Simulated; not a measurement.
# Sn on Ge (Germanium) (111), part 3 of 4

Aim: for Ge (Germanium), cut and relax a (111) slab, then compare the adsorption sites of Sn.

DFT PBE+D3(BJ), scalar-relativistic, plane waves, PAW. Earlier steps stand in the parts before.

### Step 5. Start: Sn, hollow (nearest Ge)

File input.yaml:

```yaml
crystal:
  lattice:
    - [6.9803003286, 0.0, 0.0]
    - [-3.4901501643, 6.0451174106, 0.0]
    - [0.0, 0.0, 27.9837265456]
  atoms:
    - { symbol: H, position: [0.6666666667, 0.3333333333, 0.3037479653] }
    - { symbol: H, position: [0.0, 0.0, 0.3037479653] }
    - { symbol: H, position: [0.3333333333, 0.6666666667, 0.3037479653] }
    - { symbol: Ge, position: [0.6666666667, 0.3333333333, 0.3602093518] }
    - { symbol: Ge, position: [0.0, 0.0, 0.3602093518] }
    - { symbol: Ge, position: [0.3333333333, 0.6666666667, 0.3602093518] }
    - { symbol: Ge, position: [0.0, 0.3333333333, 0.3896063044] }
    - { symbol: Ge, position: [0.3333333333, 0.0, 0.3896063044] }
    - { symbol: Ge, position: [0.6666666667, 0.6666666667, 0.3896063044] }
    - { symbol: Ge, position: [0.0, 0.3333333333, 0.4776728583] }
    - { symbol: Ge, position: [0.3333333333, 0.0, 0.4776728583] }
    - { symbol: Ge, position: [0.6666666667, 0.6666666667, 0.4776728583] }
    - { symbol: Ge, position: [0.3333333333, 0.3333333333, 0.5068570558] }
    - { symbol: Ge, position: [0.6666666667, 0.0, 0.5068570558] }
    - { symbol: Ge, position: [0.0, 0.6666666667, 0.5068570558] }
    - { symbol: Ge, position: [0.3333333333, 0.3333333333, 0.5959399554] }
    - { symbol: Ge, position: [0.6666666667, 0.0, 0.5959399554] }
    - { symbol: Ge, position: [0.0, 0.6666666667, 0.5959399554] }
    - { symbol: Ge, position: [0.6666666667, 0.3333333333, 0.6235800712] }
    - { symbol: Ge, position: [0.0, 0.0, 0.6235800712] }
    - { symbol: Ge, position: [0.3333333333, 0.6666666667, 0.6235800712] }
    - { symbol: Sn, position: [1.0, 0.3333333333, 0.6643180337] }
basis:
  ecutwfc: 420
kpoints:
  mp_grid: { grid: [6, 6, 1] }
hamiltonian:
  xc: pbe
  dispersion: d3bj
scf:
  occupations: { method: gaussian, width: 0.1 }
output:
  forces: true
  eigenvalues: true
  write_density: true
  write_potential: true
  elf: true
  volumetric_format: npy
relax:
  adjacent_minimum: "off"
  f_tol: 0.03
  max_steps: 70
  constraints: [{ sites: [0, 1, 2, 3, 4, 5, 6, 7, 8] }]
efield:
  axis: 3
  dipole_correction: true
```

Launch:

```bash
> dft run input.yaml --threads 4 --pin off --max-ram 10240MiB --backend cpu --events-out ev --progress --plain --runs-dir out
```

The log of the run:

```text
Warning: RAYON_NUM_THREADS=4 ignored (pool sized by the plan → 4); use --threads N
Engine: dft, aarch64-unknown-linux-gnu
Pseudopotentials: kind: paw
Pseudopotential: H, paw, valence charge 1, recommended cutoff 420 eV (normal), H.paw
Pseudopotential: Ge, paw, valence charge 14, recommended cutoff 420 eV (normal), Ge.paw
Pseudopotential: Sn, paw, valence charge 14, recommended cutoff 420 eV (normal), Sn.paw
Functional definition: PBE
  parameter kappa = 0.804
  parameter beta = 0.06672455060314922
  exchange = pbe_x(kappa = kappa, mu = beta*pi^2/3)
  correlation = pbe_c(beta = beta)
Crystal: 22 atoms, lattice volume = 1180.822 Å³
Basis set: ecut = 420 eV, 23079 PW (Γ), exchange–correlation on 96×96×384 points (8 copies of the dense FFT grid, shifted against one another)
Bands: 162, of which v1, the nominal top of the filled ones, is band 135 counted from 1 (134 counted from 0)
Symmetry: 6 space group operations
Space group: P31m (ITA 157), of the structure as read, at distance tolerance 1.1e-4 Å
k-points: 7 of 36 (time reversal used)
Non-local potential: H, projectors of the file, l = 0: 2, l = 1: 1
Non-local potential: Ge, projectors of the file, l = 0: 2, l = 1: 2, l = 2: 3, l = 3: 1
Non-local potential: Sn, projectors of the file, l = 0: 2, l = 1: 2, l = 2: 2, l = 3: 2
PAW form: soft (Blöchl's): semilocal exchange-correlation on the pseudo side does not see the compensation charge
PAW one-centre angular grid: H, 110 points (default); XC on 64 Gauss nodes
PAW one-centre angular grid: Ge, 590 points (default); XC on 64 Gauss nodes
PAW one-centre angular grid: Sn, 590 points (default); XC on 64 Gauss nodes
Initial density: superposition of atomic densities (neutral atoms: chi_scale 0, normalization atom), corrected by the library's trained network
Initial wavefunctions: pseudopotential atomic-orbital guess
Functional: x = pbe(κ = 0.804, μ = 0.2195149727645171), c = pbe(β = 0.06672455060314922)
SCF iter   1: F=—  HF=-83382.087632 eV  |F-HF|=—  |Δ(HF+E_count)|=         —  Δρ=1.90e-3  dr2=3.27e-1  ethr=1.77e-3  p=0.049 e·Å  D=7.55e-3 V/Å  ΔV_dip=-0.21 eV  dr2_dipole=1.17e-1  V_vac-E_F(+/−)=4.06/4.27 eV  ⟨swp⟩=6.9  Hψ=4284  notcnv=0  defer=15
efield: sawtooth ramp at fractional position 0.9340 (placed from the atoms, in the widest stretch of the axis that holds none; the zero of the levels goes with the place), width 0.1000; the density the first Hamiltonian is built on has a dipole p = 0.049 e·Å; the dipole correction subtracts the counter field D = 7.55e-3 V/Å, which shifts the + side's vacuum level by -0.21 eV against the − side's; the planar-averaged density in the ramp window peaks in size at 2.6e-5 e/Å³
preconditioner: auto → LDOS  [insulator: Δε(μ)=0.219 eV  Ē_g=21.906 eV  σ=0.100 eV  W_gap=0.87  n_scr=216 (ndim 8)  ℏωp=17.7 eV  f_vac=0.594  D(μ)=0.81/eV (n_scr^D=2)  ε∞_Penn≈1.7  β→1.0]
SCF iter   2: F=—  HF=-83382.234377 eV  |F-HF|=—  |Δ(HF+E_count)|=   1.47e-1  Δρ=2.92e-3  dr2=1.80e0  ethr=1.22e-4  p=0.319 e·Å  D=4.88e-2 V/Å  ΔV_dip=-1.37 eV  dr2_dipole=8.50e-1  V_vac-E_F(+/−)=3.63/5.00 eV  ⟨swp⟩=3.0  Hψ=1683  notcnv=0  defer=145
SCF iter   3: F=—  HF=-83382.046891 eV  |F-HF|=—  |Δ(HF+E_count)|=   1.87e-1  Δρ=6.04e-4  dr2=2.98e-2  ethr=1.22e-4  p=0.076 e·Å  D=1.17e-2 V/Å  ΔV_dip=-0.33 eV  dr2_dipole=2.51e-3  V_vac-E_F(+/−)=3.90/4.23 eV  ⟨swp⟩=2.7  Hψ=1916  notcnv=0  defer=127
SCF iter   4: F=—  HF=-83382.044923 eV  |F-HF|=—  |Δ(HF+E_count)|=   1.97e-3  Δρ=4.08e-4  dr2=1.82e-2  ethr=1.11e-5  p=0.105 e·Å  D=1.61e-2 V/Å  ΔV_dip=-0.45 eV  dr2_dipole=3.84e-5  V_vac-E_F(+/−)=3.97/4.42 eV  ⟨swp⟩=2.0  Hψ=1490  notcnv=0  defer=95
SCF iter   5: F=—  HF=-83382.041851 eV  |F-HF|=—  |Δ(HF+E_count)|=   3.07e-3  Δρ=1.19e-4  dr2=8.68e-4  ethr=6.77e-6  p=0.097 e·Å  D=1.49e-2 V/Å  ΔV_dip=-0.42 eV  dr2_dipole=3.69e-5  V_vac-E_F(+/−)=3.95/4.37 eV  ⟨swp⟩=2.0  Hψ=1200  notcnv=0  defer=96
SCF iter   6: F=—  HF=-83382.041728 eV  |F-HF|=—  |Δ(HF+E_count)|=   1.23e-4  Δρ=3.55e-5  dr2=5.73e-5  ethr=3.23e-7  p=0.097 e·Å  D=1.49e-2 V/Å  ΔV_dip=-0.42 eV  dr2_dipole=3.18e-7  V_vac-E_F(+/−)=3.94/4.36 eV  ⟨swp⟩=2.0  Hψ=1333  notcnv=0  defer=96
SCF iter   7: F=-83382.041728 eV  HF=-83382.041728 eV  |F-HF|=7.58e-7  |Δ(HF+E_count)|=   7.27e-7  Δρ=1.24e-5  dr2=4.52e-6  ethr=8.36e-9  p=0.097 e·Å  D=1.48e-2 V/Å  ΔV_dip=-0.41 eV  dr2_dipole=5.11e-9  V_vac-E_F(+/−)=3.94/4.36 eV  ⟨swp⟩=20.6  Hψ=11460  notcnv=0
SCF 1 converged in 7 iterations: F = -83382.041728 eV  dr2 = 4.52e-6
relax step   1: F+E_penalty+E_count = -83382.04172753 eV  Δ(F+E_penalty+E_count) = +0.000e0 eV  max|allowed force component| = 2.390e0 eV/Å  Δτ_max = 0.0000 Å  (7 SCF iters, dr2 threshold 2.25e-5 eV, accepted)
[... from here on, the SCF cycles and remarks between the steps are left out ...]
relax step   2: F+E_penalty+E_count = -83382.55809511 eV  Δ(F+E_penalty+E_count) = -5.164e-1 eV  max|allowed force component| = 1.074e0 eV/Å  Δτ_max = 0.1950 Å  (5 SCF iters, dr2 threshold 1.00e-4 eV, accepted)
relax step   3: F+E_penalty+E_count = -83382.78099709 eV  Δ(F+E_penalty+E_count) = -2.229e-1 eV  max|allowed force component| = 5.765e-1 eV/Å  Δτ_max = 0.1948 Å  (5 SCF iters, dr2 threshold 7.21e-5 eV, accepted)
relax step   4: F+E_penalty+E_count = -83382.88716879 eV  Δ(F+E_penalty+E_count) = -1.062e-1 eV  max|allowed force component| = 3.352e-1 eV/Å  Δτ_max = 0.1924 Å  (6 SCF iters, dr2 threshold 6.71e-5 eV, accepted)
relax step   5: F+E_penalty+E_count = -83382.94307068 eV  Δ(F+E_penalty+E_count) = -5.590e-2 eV  max|allowed force component| = 9.729e-2 eV/Å  Δτ_max = 0.2000 Å  (6 SCF iters, dr2 threshold 3.24e-5 eV, accepted)
relax step   6: F+E_penalty+E_count = -83382.94808816 eV  Δ(F+E_penalty+E_count) = -5.017e-3 eV  max|allowed force component| = 7.410e-2 eV/Å  Δτ_max = 0.0351 Å  (8 SCF iters, accepted)
relax step   7: F+E_penalty+E_count = -83382.94976069 eV  Δ(F+E_penalty+E_count) = -1.673e-3 eV  max|allowed force component| = 3.487e-2 eV/Å  Δτ_max = 0.0174 Å  (7 SCF iters, accepted)
relax step   8: F+E_penalty+E_count = -83382.95010414 eV  Δ(F+E_penalty+E_count) = -3.434e-4 eV  max|allowed force component| = 6.905e-3 eV/Å  Δτ_max = 0.0065 Å  (6 SCF iters, accepted)
WARN: The output density's exchange-correlation potential varies sharply where the density is thin. Do not read a vacuum level from v_tot or v_xc, or from such a field of the output density. On a cell that repeats whose density bears no net charge and no dipole along the vacuum's axis use v_es (v_loc + v_h of the components); under efield.dipole_correction with no amplitude use v_es + v_field, which holds any external_charges[].barrier, or the levels of the report's work_function block, which leave it out; under a non-zero efield.amplitude the vacuum is tilted and has no level; on a cell that repeats and bears such a dipole with no correction it is tilted too, and efield.dipole_correction with no amplitude gives each side of its ramp a level where efield: is served; in a cell that repeats whose density bears a net charge (total_charge, or a fill off its count) it is curved and has none; of a slab under crystal.periodic whose density bears no net charge use v_es, which has a level on each side, short of where the two are joined; of another it falls or rises all the way out and has none; of a slab beside external_charges read slab_vacuum_level instead, which it has where they leave it neutral. The grid or the basis barely resolves most such structure, and the values can differ between equally converged runs; as a rule a tighter scf.convergence.dr2_threshold does not remove it. Where the density itself ripples (under the LDA too) a higher basis.ecutwfc lessens it. The files hold the spikes' plane waves up to the density's cutoff. Files: v_tot_of_output_density and the like, and their columns of v_z.tsv (output.write_potential); v_xc_of_output_density and the like, and their columns of v_comp_z.tsv (output.write_potential_components). Measured: with its Gaussian average of σ = 0.25 Å subtracted twice, the exchange-correlation potential is over 0.1 eV at 805 of the grid points where the equally averaged density (valence and model cores) is under 1e-3 e/Å³, and 0.336 eV at the most among them, at an averaged density of 9.7e-4 e/Å³. The input density's (outcome.potential() and, of a run that writes arrays, v_tot and v_xc) is over 0.1 eV, so measured, at 1114 points of its own thin density, 0.335 eV at the most. See output.write_potential in the manual, Limitations
SCF converged after 6 iterations
Free energy (F): -83382.950104 eV
Harris-Foulkes:  -83382.950104 eV  (|F-HF|=1.76e-7)
Internal energy: -83382.924063 eV  (E = F + TS)
E sigma→0 (E₀):  -83382.937083 eV
Entropy (-TS):   -0.026041 eV (-1.184 meV/atom)
Fermi energy:    0.451022 eV
Dipole field:    D = 0.015679 V/Å  (p = 0.102315 e·Å, saw-weighted, corrected)
Work function:   Φ+ = 4.0369 eV   Φ− = 4.4757 eV
Levels:          The Fermi level and band energies are counted from a zero that moves with the ramp; work functions are not
--- Per-component energies (eV) ---
  E_band       = -4884.017652
  E_kinetic    = 2220.375022
  E_local      = -331330.374093  (includes V_loc(G=0)·N_el)
  E_nonlocal   = 7500.197980
  E_hartree    = 161995.475637
  E_xc         = -1763.008580
  E_vxc        = -1284.018761  (∫ρ·V_xc dr)
  E_paw        = -40489.188311  (= ΣΔE_a)
  E_vpaw       = -5979.013264  (= ΣTr[D̂ρ^β])
  E_aug_tail   = 0.001691  (compensation charges beyond the density's cutoff)
  E_efield     = 0.000802  (sawtooth field / dipole correction)
  E_vefield    = -2.056425  (∫n·V_field dr)
  E_ewald      = 118488.138764
  E_disp       = -4.542975  (pairwise vdW)
  E_smearing   = -0.026041  (= −TS)
  E_closure    = 0.000000  (closes the sum)
  Σ components = -83382.950104   (vs F -83382.950104, Δ=0.00e0)
--- Forces (eV/Å), atoms counted from 1 ---
  atom   1  H      0.01090559    -0.00000000     0.30640888
  atom   2  H     -0.00545279     0.00944451     0.30640888
  atom   3  H     -0.00545279    -0.00944451     0.30640888
  atom   4  Ge    -0.02540363     0.00000000    -0.13975891
  atom   5  Ge     0.01270181    -0.02200019    -0.13975891
  atom   6  Ge     0.01270181     0.02200019    -0.13975891
  atom   7  Ge    -0.00000000    -0.00000000     0.04770872
  atom   8  Ge    -0.00000000     0.00000000    -0.27376174
  atom   9  Ge    -0.00000000    -0.00000000    -0.27376174
  atom  10  Ge     0.00000000    -0.00000000    -0.00107757
  atom  11  Ge     0.00000000    -0.00000000    -0.00008547
  atom  12  Ge     0.00000000     0.00000000    -0.00008547
  atom  13  Ge     0.00077783     0.00000000     0.00071988
  atom  14  Ge    -0.00038892    -0.00067362     0.00071988
  atom  15  Ge    -0.00038892     0.00067362     0.00071988
  atom  16  Ge     0.00278659    -0.00000000    -0.00150237
  atom  17  Ge    -0.00139330    -0.00241326    -0.00150237
  atom  18  Ge    -0.00139330     0.00241326    -0.00150237
  atom  19  Ge    -0.00679451     0.00000000    -0.00114696
  atom  20  Ge     0.00339726    -0.00588422    -0.00114696
  atom  21  Ge     0.00339726     0.00588422    -0.00114696
  atom  22  Sn    -0.00000000    -0.00000000     0.00690463
  max |Σ_I F_I| component: 2.92e-6 eV/Å
--- Band table (eV; the first three rows and the last of 7) ---
  k-point 0: bands = ["-24.1371", "-24.1371", "-24.1287", "-24.1212", "-24.1212", "-24.1147", "-24.1056", "-24.1056", "-24.0908", "-24.0908", "-24.0818", "-24.0818", "-24.0792", "-24.0459", "-24.0459", "-24.0415", "-24.0388", "-24.0388", "-24.0154", "-24.0079", "-24.0079", "-24.0076", "-23.9833", "-23.9833", "-23.9707", "-23.9707", "-23.9679", "-23.9671", "-23.9671", "-23.9659", "-23.9537", "-23.9537", "-23.9484", "-23.9447", "-23.9438", "-23.9438", "-23.9395", "-23.9377", "-23.9370", "-23.9363", "-23.9363", "-23.9118", "-23.9118", "-23.9075", "-23.8989", "-23.8989", "-23.8958", "-23.8935", "-23.8935", "-23.8883", "-23.8883", "-23.8708", "-23.8708", "-23.8626", "-23.8561", "-23.8538", "-23.8538", "-23.8493", "-23.8493", "-23.8422", "-23.8419", "-23.8419", "-23.8292", "-23.8292", "-23.8171", "-23.8151", "-23.8151", "-23.8068", "-23.8068", "-23.7945", "-23.7857", "-23.7857", "-23.7760", "-23.7760", "-23.7738", "-23.7082", "-23.7082", "-23.7050", "-23.6978", "-23.6934", "-23.6768", "-23.6768", "-23.6691", "-23.6691", "-23.6627", "-23.6627", "-23.6445", "-23.6445", "-23.6264", "-23.6169", "-21.1648", "-21.1641", "-21.1641", "-21.1212", "-21.1212", "-11.6599", "-11.0265", "-10.3193", "-9.0473", "-8.9667", "-8.8741", "-8.8741", "-8.3867", "-8.3867", "-7.6490", "-7.6490", "-7.0507", "-7.0443", "-6.9755", "-6.9755", "-6.9591", "-6.0511", "-4.3874", "-3.6902", "-3.6902", "-3.3762", "-3.3762", "-3.1208", "-3.0469", "-2.8659", "-2.8659", "-2.1755", "-2.0226", "-2.0226", "-1.8680", "-1.8355", "-0.7684", "-0.7684", "-0.4525", "-0.4525", "0.0980", "0.0980", "0.2952", "0.5788", "0.5788", "1.0127", "1.3273", "1.4957", "1.8406", "1.8406", "2.0001", "2.8955", "3.1468", "3.1468", "3.3536", "3.5759", "3.5759", "3.7495", "3.7495", "3.8093", "4.2472", "4.2472", "4.3875", "4.4713", "4.4713", "4.6648", "4.8446", "4.9980", "4.9980", "5.1210", "5.8297", "5.8297"]
[... 3 lines left out ...]
--- Relaxed structure (8 steps of the walk, 8 accepted, 0 SCFs on fresh bases) ---
  F+E_penalty+E_count = -83382.95010414 eV   max|allowed force component| = 6.905e-3 eV/Å
  atoms:
    - { symbol: H, position: [0.6666666666833331, 0.33333333333333326, 0.3037479652999999] }
    - { symbol: H, position: [1.6155871338926322e-27, 1.6666665101899678e-11, 0.3037479652999999] }
    - { symbol: H, position: [0.33333333331666654, 0.66666666665, 0.3037479652999999] }
    - { symbol: Ge, position: [0.6666666666833331, 0.33333333333333326, 0.36020935179999997] }
    - { symbol: Ge, position: [1.6155871338926322e-27, 1.6666665101899678e-11, 0.36020935179999997] }
    - { symbol: Ge, position: [0.33333333331666654, 0.66666666665, 0.36020935179999997] }
    - { symbol: Ge, position: [0.0, 0.33333333333333326, 0.3896063043999999] }
    - { symbol: Ge, position: [0.33333333333333326, -2.9437731712383084e-18, 0.3896063043999999] }
    - { symbol: Ge, position: [0.6666666666666665, 0.6666666666666667, 0.3896063043999999] }
    - { symbol: Ge, position: [0.0, 0.33333333333333326, 0.47884472114054016] }
    - { symbol: Ge, position: [0.33333333333333326, -2.9437731712383084e-18, 0.47691613517417214] }
    - { symbol: Ge, position: [0.6666666666666665, 0.6666666666666667, 0.47691613517417214] }
    - { symbol: Ge, position: [0.3383768164647083, 0.33333333333333337, 0.5070162065225954] }
    - { symbol: Ge, position: [0.6616231835352913, -0.005043483131375122, 0.5070162065225954] }
    - { symbol: Ge, position: [1.1102230246251565e-16, 0.6717101497980421, 0.5070162065225954] }
    - { symbol: Ge, position: [0.334564408401421, 0.33333333333333337, 0.5957656549822352] }
    - { symbol: Ge, position: [0.6654355915985787, -0.0012310750680877124, 0.5957656549822352] }
    - { symbol: Ge, position: [1.1102230246251565e-16, 0.6678977417347546, 0.5957656549822352] }
    - { symbol: Ge, position: [0.674601893525117, 0.33333333333333326, 0.6288438689172058] }
    - { symbol: Ge, position: [-1.734723475976807e-18, 0.007935226858450559, 0.6288438689172058] }
    - { symbol: Ge, position: [0.32539810647488265, 0.6587314398082161, 0.6288438689172058] }
    - { symbol: Sn, position: [0.9999999999999998, 0.33333333333333326, 0.6933007025807891] }
```

It took 13 min on 4 threads of Arm Neoverse N1, shared host; peak memory 3.9 GiB.

The steps of the relaxation:

```csv
step,energy from step 1 (eV/cell),largest force component (eV/Å)
1,0.0000,2.3904
2,-0.5164,1.0741
3,-0.7393,0.5765
4,-0.8454,0.3352
5,-0.9013,0.0973
6,-0.9064,0.0741
7,-0.9080,0.0349
8,-0.9084,0.0069
```

Step 1 is the start.

This gives work function 4.04 eV (top face), 4.48 eV (bottom face); dipole along +c 0.102 e·Å per cell.

Density in a lattice plane of the grid's cell (edges 6.98 and 27.98 Å, at 0.333 of the third edge), which holds H and Ge and Sn.

Ten even steps from '0' (-0.02 e/Å³) to '9' (39.56 e/Å³):
```
000000
000000
000000
000000
000000
300000
000000
009000
000000
007000
000000
400000
000040
000000
000000
000000
000000
000000
000000
000000
```
Columns run along the first of these edges and rows up along the second, over one cell in 6 and 20 even steps from the bottom left corner. Atoms in the plane (fractional): H at (0.67, 0.30), Ge at (0.67, 0.36), Ge at (1.00, 0.39), Ge at (1.00, 0.48), Ge at (0.34, 0.51), Ge at (0.33, 0.60), Ge at (0.67, 0.63), Sn at (0.00, 0.69).

ELF in the same plane.

Values, 12 rows by 6 columns:
```
0.00 0.00 0.00 0.00 0.00 0.00
0.03 0.01 0.00 0.00 0.00 0.01
0.76 0.65 0.04 0.00 0.05 0.63
0.25 0.25 0.05 0.50 0.59 0.53
0.02 0.38 0.05 0.49 0.37 0.25
0.22 0.73 0.02 0.41 0.03 0.45
0.39 0.34 0.01 0.07 0.17 0.40
0.23 0.09 0.01 0.30 0.45 0.37
0.00 0.00 0.00 0.19 0.93 0.18
0.00 0.00 0.00 0.00 0.00 0.00
0.00 0.00 0.00 0.00 0.00 0.00
0.00 0.00 0.00 0.00 0.00 0.00
```
Columns run along the first of these edges and rows up along the second, over one cell in 6 and 12 even steps from the bottom left corner. Atoms in the plane (fractional): H at (0.67, 0.30), Ge at (0.67, 0.36), Ge at (1.00, 0.39), Ge at (1.00, 0.48), Ge at (0.34, 0.51), Ge at (0.33, 0.60), Ge at (0.67, 0.63), Sn at (0.00, 0.69).

Both are smooth fields of the valence electrons: close to the nuclei they are not physical.

Outside the cores ELF peaks at 1.00 at H; 0.79 on the Ge–Ge line, 1.2 Å from Ge; 0.78 outside the outer layer, 1.8 Å from Sn.

[end of part 3 of 4]
